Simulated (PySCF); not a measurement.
# TPSS/cc-pVTZ run of CSe (SMILES [C][Se])

Aim: the energy change on altering one bond length of CSe at TPSS/cc-pVTZ, from 2 runs. The job is set up through a Python script.

The results are computed with PySCF 2.14.0.

4 further runs of the same task are left out: 4 set aside as unsound or not needed. Runs told in other sessions of the task aren't counted.

### 1 The system as given

CSe has 2 atoms, charge 0, and is taken as a singlet. As SMILES, `[C][Se]`. Geometry: a GFN2-xTB relaxation, a rough one for these elements and not checked as a minimum.

Bond lengths: C1–Se2 1.654 Å.

### 2 A single-point energy at TPSS/cc-pVTZ

File run.py:

```python
from pyscf import gto, dft

system = gto.Mole()
system.atom = '''
C      0.000000     0.000000     0.000000
Se     0.000000     0.000000     3.126098
'''
system.unit = 'bohr'
system.basis = 'cc-pvtz'
system.verbose = 4
system.max_memory = 1860
system.build()

mf = dft.RKS(system, xc='tpss')
mf.conv_tol = 1e-10
mf.grids.level = 5
mf.kernel()
if not mf.converged:
    mf = mf.newton().run(mf.mo_coeff, mf.mo_occ)

e_tot = mf.e_tot
print(f'total energy: {e_tot:.8f} hartree')
```

Launch:

```sh
$ OMP_NUM_THREADS=1 python run.py
```

The log of the run:

```text
<dir> SyntaxWarning: invalid escape sequence '\W'
  S = {(paw_set(r)[0], bool(re.search(r"spin_orbit\W+true|paw_fr", str((r.get("files") or {}).get("input") or "")) or re.search("(?i)spin.orbit\W+(value\W+)?(true|yes)|value\W+spin-orbit", json.dumps(r.get("inputs"), default=str)))) for r in records}

PySCF version 2.14.0

[INPUT] num. atoms = 2
[INPUT] num. electrons = 40
[INPUT] charge = 0
[INPUT] spin (= nelec alpha-beta = 2S) = 0
[INPUT] symmetry False subgroup None
[INPUT] Mole.unit = bohr
[INPUT] Symbol           X                Y                Z      unit          X                Y                Z       unit  Magmom
[INPUT]  1 C      0.000000000000   0.000000000000   0.000000000000 AA    0.000000000000   0.000000000000   0.000000000000 Bohr   0.0
[INPUT]  2 Se     0.000000000000   0.000000000000   1.654259820703 AA    0.000000000000   0.000000000000   3.126098000000 Bohr   0.0

nuclear repulsion = 65.2570712754367
number of shells = 19
number of NR pGTOs = 153
number of NR cGTOs = 73
basis = cc-pvtz
ecp = {}

******** <class 'pyscf.dft.rks.RKS'> ********
method = RKS
initial guess = minao
damping factor = 0
level_shift factor = 0
DIIS = <class 'pyscf.scf.diis.CDIIS'>
diis_start_cycle = 1
diis_space = 8
diis_damp = 0
SCF conv_tol = 1e-10
SCF conv_tol_grad = None
SCF max_cycles = 50
direct_scf = True
direct_scf_tol = 1e-13
XC library pyscf.dft.libxc version 7.0.0
    S. Lehtola, C. Steigemann, M. J.T. Oliveira, and M. A.L. Marques.,  SoftwareX 7, 1–5 (2018)
XC functionals = tpss
    J. Tao, J. P. Perdew, V. N. Staroverov, and G. E. Scuseria.,  Phys. Rev. Lett. 91, 146401 (2003)
    J. Tao, J. P. Perdew, V. N. Staroverov, and G. E. Scuseria.,  Phys. Rev. Lett. 91, 146401 (2003)
radial grids:
    Treutler-Ahlrichs [JCP 102, 346 (1995); DOI:10.1063/1.469408] (M4) radial grids

becke partition: Becke, JCP 88, 2547 (1988); DOI:10.1063/1.454033
pruning grids: <function nwchem_prune>
grids dens level: 5
symmetrized grids: False
atomic radii adjust function: <function treutler_atomic_radii_adjust>
small_rho_cutoff = 0
Set gradient conv threshold to 1e-05
Initial guess from minao.
tot grids = 87720
init E= -2438.83662415356
  HOMO = -0.288911005127141  LUMO = -0.131639812804192  gap/eV = 4.27957
cycle= 1 E= -2439.53096472683  delta_E= -0.694  |g|= 0.379  |ddm|= 1.63
  HOMO = -0.213186559963056  LUMO = -0.0846241953062154  gap/eV = 3.49836
cycle= 2 E= -2439.32149744197  delta_E= 0.209  |g|= 0.86  |ddm|= 0.723
  HOMO = -0.278479092034337  LUMO = -0.128218412577088  gap/eV = 4.08880
cycle= 3 E= -2439.51437398242  delta_E= -0.193  |g|= 0.36  |ddm|= 0.741
  HOMO = -0.263111658112497  LUMO = -0.11915912180334  gap/eV = 3.91715
cycle= 4 E= -2439.55349081157  delta_E= -0.0391  |g|= 0.0432  |ddm|= 0.19
  HOMO = -0.2653868812149  LUMO = -0.121358950446574  gap/eV = 3.91920
cycle= 5 E= -2439.5540397011  delta_E= -0.000549  |g|= 0.00814  |ddm|= 0.028
  HOMO = -0.264111241448757  LUMO = -0.120460990402004  gap/eV = 3.90892
cycle= 6 E= -2439.55405768824  delta_E= -1.8e-05  |g|= 0.00177  |ddm|= 0.00561
  HOMO = -0.263927168737884  LUMO = -0.120308481512165  gap/eV = 3.90806
cycle= 7 E= -2439.55405866247  delta_E= -9.74e-07  |g|= 0.000348  |ddm|= 0.001
  HOMO = -0.263935983709432  LUMO = -0.120324848475019  gap/eV = 3.90786
cycle= 8 E= -2439.55405869692  delta_E= -3.45e-08  |g|= 1.44e-05  |ddm|= 0.000232
  HOMO = -0.263936056233042  LUMO = -0.120324059424499  gap/eV = 3.90788
cycle= 9 E= -2439.55405869697  delta_E= -4.5e-11  |g|= 3.99e-06  |ddm|= 7.77e-06
  HOMO = -0.263935033100485  LUMO = -0.120323630806132  gap/eV = 3.90787
Extra cycle  E= -2439.55405869688  delta_E= 9.09e-11  |g|= 1.78e-05  |ddm|= 1.35e-05
converged SCF energy = -2439.55405869688
total energy: -2439.55405870 hartree
```

Wall time 10 s (1 thread of Arm Neoverse V1, shared host); peak memory 0.37 GiB.

### 3 The distorted shape, same level

File calc.py:

```python
from pyscf import gto, dft

mol = gto.Mole()
mol.atom = '''
C      0.000000     0.000000    -0.468917
Se     0.000000     0.000000     3.126098
'''
mol.max_memory = 1860
mol.unit = 'bohr'
mol.spin = 0
mol.verbose = 4
mol.basis = 'cc-pvtz'
mol.build()

mf = dft.RKS(mol)
mf.xc = 'tpss'
mf.grids.level = 5
mf.conv_tol = 1e-10
mf.kernel()
if not mf.converged:
    mf = mf.newton().run(mf.mo_coeff, mf.mo_occ)

energy = mf.e_tot
print('E = %.10f Eh' % energy)
```

Launch:

```sh
$ OMP_NUM_THREADS=1 python calc.py
```

The log of the run:

```text
<dir> SyntaxWarning: invalid escape sequence '\W'
  S = {(paw_set(r)[0], bool(re.search(r"spin_orbit\W+true|paw_fr", str((r.get("files") or {}).get("input") or "")) or re.search("(?i)spin.orbit\W+(value\W+)?(true|yes)|value\W+spin-orbit", json.dumps(r.get("inputs"), default=str)))) for r in records}

PySCF version 2.14.0

[INPUT] num. atoms = 2
[INPUT] num. electrons = 40
[INPUT] charge = 0
[INPUT] spin (= nelec alpha-beta = 2S) = 0
[INPUT] symmetry False subgroup None
[INPUT] Mole.unit = bohr
[INPUT] Symbol           X                Y                Z      unit          X                Y                Z       unit  Magmom
[INPUT]  1 C      0.000000000000   0.000000000000  -0.248140190213 AA    0.000000000000   0.000000000000  -0.468917000000 Bohr   0.0
[INPUT]  2 Se     0.000000000000   0.000000000000   1.654259820703 AA    0.000000000000   0.000000000000   3.126098000000 Bohr   0.0

nuclear repulsion = 56.7452430657452
number of shells = 19
number of NR pGTOs = 153
number of NR cGTOs = 73
basis = cc-pvtz
ecp = {}

******** <class 'pyscf.dft.rks.RKS'> ********
method = RKS
initial guess = minao
damping factor = 0
level_shift factor = 0
DIIS = <class 'pyscf.scf.diis.CDIIS'>
diis_start_cycle = 1
diis_space = 8
diis_damp = 0
SCF conv_tol = 1e-10
SCF conv_tol_grad = None
SCF max_cycles = 50
direct_scf = True
direct_scf_tol = 1e-13
XC library pyscf.dft.libxc version 7.0.0
    S. Lehtola, C. Steigemann, M. J.T. Oliveira, and M. A.L. Marques.,  SoftwareX 7, 1–5 (2018)
XC functionals = tpss
    J. Tao, J. P. Perdew, V. N. Staroverov, and G. E. Scuseria.,  Phys. Rev. Lett. 91, 146401 (2003)
    J. Tao, J. P. Perdew, V. N. Staroverov, and G. E. Scuseria.,  Phys. Rev. Lett. 91, 146401 (2003)
radial grids:
    Treutler-Ahlrichs [JCP 102, 346 (1995); DOI:10.1063/1.469408] (M4) radial grids

becke partition: Becke, JCP 88, 2547 (1988); DOI:10.1063/1.454033
pruning grids: <function nwchem_prune>
grids dens level: 5
symmetrized grids: False
atomic radii adjust function: <function treutler_atomic_radii_adjust>
small_rho_cutoff = 0
Set gradient conv threshold to 1e-05
[... 1 set-up line as earlier in the session ...]
tot grids = 87720
init E= -2438.60454929718
  HOMO = -0.27804384988051  LUMO = -0.139710221442528  gap/eV = 3.76425
cycle= 1 E= -2439.50850101894  delta_E= -0.904  |g|= 0.343  |ddm|=  1.4
  HOMO = -0.302608361844074  LUMO = -0.174575073909129  gap/eV = 3.48396
cycle= 2 E= -2438.68345908572  delta_E= 0.825  |g|= 1.69  |ddm|= 1.03
  HOMO = -0.281595379891631  LUMO = -0.150329625309378  gap/eV = 3.57192
cycle= 3 E= -2439.52096505388  delta_E= -0.838  |g|= 0.244  |ddm|= 0.955
  HOMO = -0.277554129084137  LUMO = -0.149092609724125  gap/eV = 3.49562
cycle= 4 E= -2439.52993676526  delta_E= -0.00897  |g|= 0.0651  |ddm|= 0.15
  HOMO = -0.280624173518647  LUMO = -0.15076394435316  gap/eV = 3.53368
cycle= 5 E= -2439.53123340971  delta_E= -0.0013  |g|= 0.00533  |ddm|= 0.0421
  HOMO = -0.280378272293545  LUMO = -0.150507326809753  gap/eV = 3.53397
cycle= 6 E= -2439.53124199935  delta_E= -8.59e-06  |g|= 0.00209  |ddm|= 0.00507
  HOMO = -0.280198250102192  LUMO = -0.150338713738035  gap/eV = 3.53366
cycle= 7 E= -2439.53124328289  delta_E= -1.28e-06  |g|= 0.000685  |ddm|= 0.00106
  HOMO = -0.280244273261949  LUMO = -0.150359789699581  gap/eV = 3.53434
cycle= 8 E= -2439.53124342978  delta_E= -1.47e-07  |g|= 2.38e-05  |ddm|= 0.000439
  HOMO = -0.280244022892974  LUMO = -0.150360324981214  gap/eV = 3.53432
cycle= 9 E= -2439.53124342988  delta_E= -9.69e-11  |g|= 1.18e-05  |ddm|= 2.25e-05
  HOMO = -0.280244541944064  LUMO = -0.150360470756722  gap/eV = 3.53433
cycle= 10 E= -2439.53124342992  delta_E= -4.37e-11  |g|= 1.5e-07  |ddm|= 7.78e-06
  HOMO = -0.280244557016167  LUMO = -0.150360454255066  gap/eV = 3.53433
Extra cycle  E= -2439.53124342992  delta_E= 2.73e-12  |g|= 9.45e-07  |ddm|= 6.62e-07
converged SCF energy = -2439.53124342992
E = -2439.5312434299 Eh
```

It took 11 s on 1 thread of Arm Neoverse V1, shared host; peak memory 0.37 GiB.

### 4 Outcome

At TPSS/cc-pVTZ:

| quantity | value |
| --- | --- |
| first shape: total energy | -2439.55406 Eh |
| first shape: dipole moment | 2.15 D |
| first shape: HOMO energy | -7.18 eV |
| first shape: LUMO energy | -3.27 eV |
| first shape: HOMO–LUMO gap | 3.91 eV |
| distorted shape: total energy | -2439.53124 Eh |
| distorted shape: dipole moment | 1.31 D |
| distorted shape: HOMO energy | -7.63 eV |
| distorted shape: LUMO energy | -4.09 eV |
| distorted shape: HOMO–LUMO gap | 3.53 eV |
| energy change with the C1–Se2 bond stretched from 1.654 to 1.902 Å | 0.621 eV |

What this shows: With the C1–Se2 bond stretched from 1.654 to 1.902 Å the energy rises by 0.62 eV (14.3 kcal/mol). The first shape isn't relaxed at this level, so the change isn't measured from a minimum.
